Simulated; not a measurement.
## ZrTaC2: the effect of exx share

The system is ZrTaC2.

```
CELL_PARAMETERS angstrom
1.61628 0.93316 5.30647
-1.61628 0.93316 5.30647
0.00000 -1.86631 5.30647
ATOMIC_POSITIONS crystal
Ta 0.50000 0.50000 0.50000
Zr 0.00000 0.00000 0.00000
C 0.24528 0.24528 0.24528
C 0.75472 0.75472 0.75472
```

The cell comes from a database or a generator and needn't be the stable form of this composition.

Alike in all runs:

* Program: an electronic-structure code
* Task: single point
* Functional: r2SCAN0 form with a typed share of exact exchange
* Potentials or basis: built-in PAW
* Cutoff: 500 eV (not typed: the program's choice for these potentials)
* k mesh: 6 × 6 × 6
* Occupations: fermi-dirac, width 0.05 eV
* Spin: no spin polarisation

```tsv
exx share	functional	pressure (GPa)
0	r2SCAN0 form with a typed share of exact exchange	-0.5
0.1	r2SCAN0 form with a typed share of exact exchange	-2.0
0.15	r2SCAN0 form with a typed share of exact exchange	-2.7
0.25	r2SCAN0	-4.1
0.35	r2SCAN0 form with a typed share of exact exchange	-5.4
0.5	r2SCAN0 form with a typed share of exact exchange	?
```

Q: What does the run with exx share 0.5 give?

A: Pressure -7.3 GPa.

Worked out: A straight line through the other rows of the pressure, of slope -14 GPa per unit of exx share, extrapolates to -7.6 GPa, against the run's -7.3.

Caveats: all runs use coarse meshes; the PAW data sets come from PBE, with cores solved anew for the run's functional, which leaves a small shift of forces and pressure; the thresholds are loose for stress (some runs).

Time and hardware: 6 timed runs behind this (inputs of 4 atoms) took 4.5 s to 3.8 min of wall time each (median 2.1 min), on 2 threads of Arm Neoverse V1. Of these: r2SCAN0 single point, 3.8 min. Launch command: `dft run input.yaml --threads 2 --pin off --max-ram 5632MiB --backend cpu --events-out ev --progress --plain --runs-dir out`. The hosts were shared with other jobs. The program was a development build.
